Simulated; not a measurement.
# SiO2: relaxing cell and atoms and phonons, part 2 of 2

The task, for SiO2: 2 runs in a chain (relaxing cell and atoms and phonons).

DFT blyp, scalar-relativistic, plane waves, PAW.

### Step 3. Phonons

It takes the final geometry of step 2.

Input file input.yaml:

```yaml
crystal:
  lattice:
    - [5.0892329437, 0.0, 0.0]
    - [-2.5446164719, 4.407405015, 0.0]
    - [0.0, 0.0, 5.5748387391]
  atoms:
    - { symbol: Si, position: [0.5144256022, 0.0, 0.3333333333] }
    - { symbol: Si, position: [0.0, 0.5144256022, 0.6666666667] }
    - { symbol: Si, position: [0.4855743978, 0.4855743978, 0.0] }
    - { symbol: O, position: [0.1788299982, 0.4173252028, 0.8574190435] }
    - { symbol: O, position: [0.5826747972, 0.7615047954, 0.1907523769] }
    - { symbol: O, position: [0.2384952046, 0.8211700018, 0.5240857102] }
    - { symbol: O, position: [0.4173252028, 0.1788299982, 0.1425809565] }
    - { symbol: O, position: [0.7615047954, 0.5826747972, 0.8092476231] }
    - { symbol: O, position: [0.8211700018, 0.2384952046, 0.4759142898] }
scf:
  occupations: { method: fixed }
output: {}
hamiltonian:
  xc: blyp
kpoints:
  mp_grid: { grid: [4, 4, 4] }
phonons:
  method: dfpt
  dielectric: true
  rigid_motions: translations
```

Command:

```bash
$ dft run input.yaml --threads 4 --pin off --max-ram 14336MiB --backend cpu --events-out ev --progress --plain --runs-dir out
```

The program printed:

```text
Warning: RAYON_NUM_THREADS=4 ignored (pool sized by the plan → 4); use --threads N
Engine: dft, x86_64-unknown-linux-gnu
Pseudopotentials: kind: paw
Pseudopotential: Si, paw, valence charge 4, recommended cutoff 420 eV (normal), Si.paw
Pseudopotential: O, paw, valence charge 6, recommended cutoff 420 eV (normal), O.paw
Functional definition: BLYP
  parameter beta = 0.0042
  parameter a = 0.04918
  parameter b = 0.132
  parameter c = 0.2533
  parameter d = 0.349
  exchange = b88_x(beta = beta)
  correlation = lyp_c(a = a, b = b, c = c, d = d)
Crystal: 9 atoms, lattice volume = 125.045 Å³
Basis set: ecut = 420 eV, 2461 PW (Γ), exchange–correlation on 72×72×96 points (8 copies of the dense FFT grid, shifted against one another)
Bands: 33, of which v1, the nominal top of the filled ones, is band 24 counted from 1 (23 counted from 0)
Symmetry: 6 space group operations
k-points: 36 of 64 (irreducible under 1 space group operation, time reversal used)
Non-local potential: Si, projectors of the file, l = 0: 2, l = 1: 2, l = 2: 2
Non-local potential: O, projectors of the file, l = 0: 2, l = 1: 2, l = 2: 1
PAW form: soft (Blöchl's): semilocal exchange-correlation on the pseudo side does not see the compensation charge
PAW frozen core: Si, regenerated for the run's functional, and the local potential with it (the file was generated under x = pbe(κ = 0.804, μ = 0.2195149727645171), c = pbe(β = 0.06672455060314922))
PAW frozen core: O, regenerated for the run's functional, and the local potential with it (the file was generated under x = pbe(κ = 0.804, μ = 0.2195149727645171), c = pbe(β = 0.06672455060314922))
PAW one-centre angular grid: Si, 110 points (default); XC on 64 Gauss nodes
PAW one-centre angular grid: O, 110 points (default); XC on 64 Gauss nodes
Initial density: superposition of atomic densities (neutral atoms: chi_scale 0, normalization atom), corrected by the library's trained network
Initial wavefunctions: pseudopotential atomic-orbital guess
Functional: x = b88, c = lyp
SCF iter   1: F=—  HF=-5345.480838 eV  |F-HF|=—  |Δ(HF+E_count)|=         —  Δρ=1.32e-2  dr2=1.23e-1  ethr=1.77e-3  ⟨swp⟩=4.8  Hψ=5377  notcnv=0  defer=232
preconditioner: auto → Resta (q_TF=auto, 2.326 Å⁻¹)  ε∞=2.9  [insulator: Δε(μ)=5.706 eV  Ē_g=16.646 eV  n_scr=22 (ndim 8)  ℏωp=23.0 eV  f_vac=0.185  ε∞_Penn≈2.9]
SCF iter   2: F=—  HF=-5345.442207 eV  |F-HF|=—  |Δ(HF+E_count)|=   3.86e-2  Δρ=1.65e-3  dr2=2.77e-3  ethr=2.57e-4  ⟨swp⟩=2.0  Hψ=2183  notcnv=0  defer=251
SCF iter   3: F=—  HF=-5345.442224 eV  |F-HF|=—  |Δ(HF+E_count)|=   1.70e-5  Δρ=8.91e-4  dr2=6.85e-4  ethr=5.77e-6  ⟨swp⟩=2.2  Hψ=1847  notcnv=0  defer=251
SCF iter   4: F=—  HF=-5345.442260 eV  |F-HF|=—  |Δ(HF+E_count)|=   3.61e-5  Δρ=9.01e-5  dr2=1.30e-5  ethr=1.43e-6  ⟨swp⟩=2.0  Hψ=1630  notcnv=0  defer=251
SCF iter   5: F=—  HF=-5345.442263 eV  |F-HF|=—  |Δ(HF+E_count)|=   3.26e-6  Δρ=2.34e-5  dr2=5.40e-7  ethr=2.72e-8  ⟨swp⟩=3.0  Hψ=2369  notcnv=0  defer=203
SCF iter   6: F=—  HF=-5345.442264 eV  |F-HF|=—  |Δ(HF+E_count)|=   1.16e-6  Δρ=7.92e-6  dr2=4.43e-8  ethr=1.12e-9  ⟨swp⟩=2.9  Hψ=2152  notcnv=0  defer=109
SCF iter   7: F=—  HF=-5345.442264 eV  |F-HF|=—  |Δ(HF+E_count)|=   3.58e-9  Δρ=7.29e-7  dr2=6.87e-10  ethr=9.23e-11  ⟨swp⟩=2.2  Hψ=1953  notcnv=0  defer=109
SCF iter   8: F=-5345.442264 eV  HF=-5345.442264 eV  |F-HF|=1.27e-11  |Δ(HF+E_count)|=  1.87e-10  Δρ=1.71e-7  dr2=5.44e-11  ethr=1.00e-12  ⟨swp⟩=16.2  Hψ=8226  notcnv=0
SCF 1 converged in 8 iterations: F = -5345.442264 eV  dr2 = 5.44e-11
NSCF: frozen V_eff on 2 k-points
DFPT response loops at Γ: preconditioner auto → none (the input reference at scf.mixing.eps_inf says where Resta's filter doesn't serve); β = 0.50; Broyden in place of MSR1
SCF converged after 8 iterations
Free energy (F): -5345.442264 eV
Harris-Foulkes:  -5345.442264 eV  (|F-HF|=1.27e-11)
Internal energy: -5345.442264 eV  (E = F + TS)
E sigma→0 (E₀):  -5345.442264 eV
Fermi energy:    1.928189 eV
--- Per-component energies (eV) ---
  E_band       = -232.031960
  E_kinetic    = 1203.967399
  E_local      = -3167.299450  (includes V_loc(G=0)·N_el)
  E_nonlocal   = 365.451958
  E_hartree    = 1149.356907
  E_xc         = -603.818969
  E_vxc        = -698.175963  (∫ρ·V_xc dr)
  E_paw        = -2525.496508  (= ΣΔE_a)
  E_vpaw       = -234.705455  (= ΣTr[D̂ρ^β])
  E_aug_tail   = 0.015916  (compensation charges beyond the density's cutoff)
  E_ewald      = -1767.679387
  E_core_change = 0.059870  (= ΣΔE_core)
  E_smearing   = -0.000000  (= −TS)
  E_closure    = -0.000000  (closes the sum)
  Σ components = -5345.442264   (vs F -5345.442264, Δ=0.00e0)
--- Band table (eV; the first three rows and the last of 36) ---
  k-point 0: bands = ["-17.1888", "-15.7903", "-15.7903", "-15.2244", "-15.1697", "-15.1697", "-6.3949", "-6.3949", "-3.5616", "-3.3786", "-3.2717", "-3.2717", "-0.7829", "-0.7829", "-0.7494", "-0.4688", "0.3437", "0.3494", "0.3494", "1.0137", "1.0137", "1.5499", "1.5499", "1.6257", "7.5235", "10.9431", "10.9431", "11.1042", "11.1042", "11.8816", "13.0014", "13.8560", "14.6222"]
  k-point 1: bands = ["-17.0801", "-16.3095", "-15.3560", "-15.2174", "-15.1827", "-15.1625", "-7.2068", "-5.3318", "-3.6415", "-3.6047", "-3.5868", "-2.8703", "-0.8530", "-0.6536", "-0.5733", "-0.3148", "0.0998", "0.2458", "0.3310", "0.4534", "1.0092", "1.5708", "1.7152", "1.8705", "8.0771", "10.5722", "10.7465", "10.9668", "11.7381", "12.1870", "12.5522", "13.7963", "13.8888"]
  k-point 2: bands = ["-16.7700", "-16.7700", "-15.2006", "-15.2006", "-15.1810", "-15.1604", "-7.5151", "-4.3152", "-4.3152", "-3.6944", "-3.6944", "-2.6648", "-0.6649", "-0.6649", "-0.4740", "-0.0413", "-0.0413", "0.0245", "0.0245", "0.2799", "0.8481", "1.7273", "1.8839", "1.8839", "9.3570", "9.3570", "10.5811", "11.5674", "11.5674", "12.3235", "12.9553", "12.9553", "13.6345"]
  k-point 35: bands = ["-16.7144", "-16.3042", "-15.8464", "-15.2389", "-15.1945", "-15.1892", "-6.3739", "-5.4123", "-4.5402", "-3.3563", "-3.1647", "-2.9958", "-1.1141", "-1.0957", "-0.4260", "-0.1980", "-0.0758", "0.4832", "0.6703", "0.7214", "1.0825", "1.2327", "1.2914", "1.6688", "10.2075", "10.7753", "11.2192", "11.3940", "11.7370", "12.2321", "12.2368", "12.9395", "13.1323"]
--- Phonons (Γ-DFPT): 6 representative perturbations + reference, on 36 of 64 k-points (Σ response iterations 24) ---
  k mesh reduced under 1 symmetry operation, with k and −k counted as one. Each operation leaves every solved perturbation unchanged. A smaller set is not considered because the run solves the response to a homogeneous field
  ASR residual: 1.072e-3 → 0.000e0 eV/Å²; symmetrization residual: 3.223e-5 eV/Å²
  ASR residual per site (eV/Å²): 3.34e-4 2.34e-4 2.34e-4 1.07e-3 8.84e-4 7.47e-4 7.47e-4 1.07e-3 8.84e-4
  Γ frequencies (cm⁻¹): 0.00 0.00 0.00 102.86 105.66 105.66 243.74 243.74 345.98 369.23 379.75 379.75 409.31 409.31 425.30 436.89 650.22 650.22 742.21 744.29 744.29 1023.24 1023.24 1027.23 1040.85 1134.98 1134.98
  ε∞ (high-frequency dielectric tensor):
        2.354393     0.000000     0.000000
        0.000000     2.354393     0.000000
        0.000000     0.000000     2.378632
  ε⁰ (static dielectric tensor: ions relaxed, cell fixed):
        4.495856     0.000000     0.000000
        0.000000     4.495856     0.000000
        0.000000     0.000000     4.717423
  ε⁰ − ε∞ (ionic part):
        2.141463     0.000000     0.000000
        0.000000     2.141463     0.000000
        0.000000     0.000000     2.338791
  softest optical mode at Γ: 102.86 cm⁻¹; the repairs (sum rule, projections) moved no ω² at Γ by more than (5.94 cm⁻¹)²
  Born effective charges Z* (e; rows j = field, columns β = displacement):
    site 0:
         3.04360   -0.00000    0.00000
        -0.00000    3.76732   -0.17319
        -0.00000    0.14671    3.49994
    site 1:
         3.58639    0.31338    0.14998
         0.31338    3.22453    0.08659
        -0.12705   -0.07336    3.49994
    site 2:
         3.58639   -0.31338   -0.14998
        -0.31338    3.22453    0.08659
         0.12705   -0.07336    3.49994
    site 3:
        -2.35798    0.04351   -0.88832
         0.01300   -1.04749    0.03279
        -0.89446    0.06974   -1.74997
    site 4:
        -1.35064    0.56859    0.41576
         0.53808   -2.05482   -0.78571
         0.38683   -0.80950   -1.74997
    site 5:
        -1.39958   -0.56633    0.47256
        -0.59684   -2.00588    0.75291
         0.50763    0.73975   -1.74997
    site 6:
        -1.39958    0.56633   -0.47256
         0.59684   -2.00588    0.75291
        -0.50763    0.73975   -1.74997
    site 7:
        -2.35798   -0.04351    0.88832
        -0.01300   -1.04749    0.03279
         0.89446    0.06974   -1.74997
    site 8:
        -1.35064   -0.56859   -0.41576
        -0.53808   -2.05482   -0.78571
        -0.38683   -0.80950   -1.74997
  Z* charge neutrality: 1.104e-4 e pre-enforcement
  k-mesh period / interband length: 20.4 Å / 0.98 Å = 20.68 at k = (0.0000, 0.0000, 0.0000), direct gap 5.898 eV — 14 or more, which is no proof of convergence
  optical modes at Γ without the LO–TO term, one row a degenerate level:
      ω (cm⁻¹)  modes    IR ((D/Å)²/amu)
        102.86      1             0.0000
        105.66      2             0.0155
        243.74      2             0.0977
        345.98      1             0.0000
        369.23      1             4.9442
        379.75      2             4.0958
        409.31      2            19.9926
        425.30      1             0.0000
        436.89      1            10.3843
        650.22      2             0.2243
        742.21      1             0.7008
        744.29      2             7.4553
       1023.24      2            90.2072
       1027.23      1            47.6717
       1040.85      1             0.0000
       1134.98      2             0.2446
  optical modes at Γ + LO–TO along q̂ = [1.0000, 0.0000, 0.0000]:
      ω (cm⁻¹)  modes    IR ((D/Å)²/amu)
        102.86      1             0.0000
        105.66      1             0.0077
        105.79      1             0.0020
        243.74      1             0.0489
        244.07      1             0.0098
        345.98      1             0.0000
        369.23      1             4.9442
        379.75      1             2.0479
        383.65      1             0.0745
        409.31      1             9.9963
        425.30      1             0.0000
        436.89      1            10.3843
        472.76      1             5.2601
        650.22      1             0.1122
        650.67      1             0.0576
        742.21      1             0.7008
        744.29      1             3.7277
        756.53      1             1.6831
       1023.24      1            45.1036
       1027.23      1            47.6717
       1040.85      1             0.0000
       1134.17      1             0.5167
       1134.98      1             0.1223
       1189.07      1            53.5628
  optical modes at Γ + LO–TO along q̂ = [0.0000, 1.0000, 0.0000]:
      ω (cm⁻¹)  modes    IR ((D/Å)²/amu)
        102.86      1             0.0000
        105.66      1             0.0077
        105.79      1             0.0020
        243.74      1             0.0489
        244.07      1             0.0098
        345.98      1             0.0000
        369.23      1             4.9442
        379.75      1             2.0479
        383.65      1             0.0745
        409.31      1             9.9963
        425.30      1             0.0000
        436.89      1            10.3843
        472.76      1             5.2601
        650.22      1             0.1122
        650.67      1             0.0576
        742.21      1             0.7008
        744.29      1             3.7277
        756.53      1             1.6831
       1023.24      1            45.1036
       1027.23      1            47.6717
       1040.85      1             0.0000
       1134.17      1             0.5167
       1134.98      1             0.1223
       1189.07      1            53.5628
  optical modes at Γ + LO–TO along q̂ = [0.0000, 0.0000, 1.0000]:
      ω (cm⁻¹)  modes    IR ((D/Å)²/amu)
        102.86      1             0.0000
        105.66      2             0.0155
        243.74      2             0.0977
        345.98      1             0.0000
        379.75      2             4.0958
        384.34      1             0.4441
        409.31      2            19.9926
        425.30      1             0.0000
        505.72      1             6.7145
        650.22      2             0.2243
        744.29      2             7.4553
        744.64      1             0.3591
       1023.24      2            90.2072
       1040.85      1             0.0000
       1134.98      2             0.2446
       1196.71      1            56.1833
```

Wall time 27 s (4 threads of Intel Xeon 6975P-C (Granite Rapids), shared host); peak memory 1 GiB.

The optical modes at Γ, the three translations left out and without the macroscopic field of LO modes (i: imaginary):

```csv
cm⁻¹,modes,IR intensity ((D/Å)²/amu)
103,1,0.00
106,2,0.02
244,2,0.10
346,1,0.00
369,1,4.94
380,2,4.10
409,2,19.99
425,1,0.00
437,1,10.38
650,2,0.22
742,1,0.70
744,2,7.46
1023,2,90.21
1027,1,47.67
1041,1,0.00
1135,2,0.24
```

Diagonal Born charges in e, distinct sites:

```csv
atom,Z*xx,Z*yy,Z*zz,mean
Si1,3.04,3.77,3.50,3.44
O4,-2.36,-1.05,-1.75,-1.72
```

Each polar mode adds Δε = (4.92064×10⁷/V)·S/ν² along z (S its oscillator strength in e²/amu, ν in cm⁻¹, V = 125.05 Å³):

```csv
ν (cm⁻¹),S_zz,Δε
369.2,0.2143,0.62
436.9,0.4501,0.93
742.2,0.0304,0.02
1027.2,2.0663,0.77
```

The sum is 2.34; with ε∞,zz = 2.38 that makes 4.72, and the run's static tensor has 4.72.

For a wave vector along z the longitudinal modes lie at 384, 506, 745, 1197 cm⁻¹. The Lyddane–Sachs–Teller product Π(ν_LO/ν_TO)² = 1.98 matches ε0/ε∞ = 1.98.

### Step 4. Summary of results

The summary covers parts 1 to 2.

| step | volume (Å³/atom) | pressure (GPa) | energy (eV) | gap on the mesh (eV) | time |
| --- | --- | --- | --- | --- | --- |
| 2 | 13.89 | 0.0 | -5345.442 | n/a | 9.6 s |

```
                                 quantity                                                                       value
                     relaxed cell, step 2  a = 5.089 Å, b = 5.089 Å, c = 5.575 Å, α = 90.00°, β = 90.00°, γ = 120.00°
optical modes at Γ (without the LO field)                                                            103 to 1135 cm⁻¹
                     ε∞, principal values                                                            2.35, 2.35, 2.38
                    ε0 with the ions free                                                               4.5, 4.5, 4.7
                        mean Born charges                                                         Si +3.44, O -1.72 e
                   LO modes for q along z                                                    384, 506, 745, 1197 cm⁻¹
```

All optical modes at Γ are real, so no distortion that keeps the cell lowers the energy to second order; that says nothing of other wave vectors. The ions give 48 % of the static dielectric constant. 
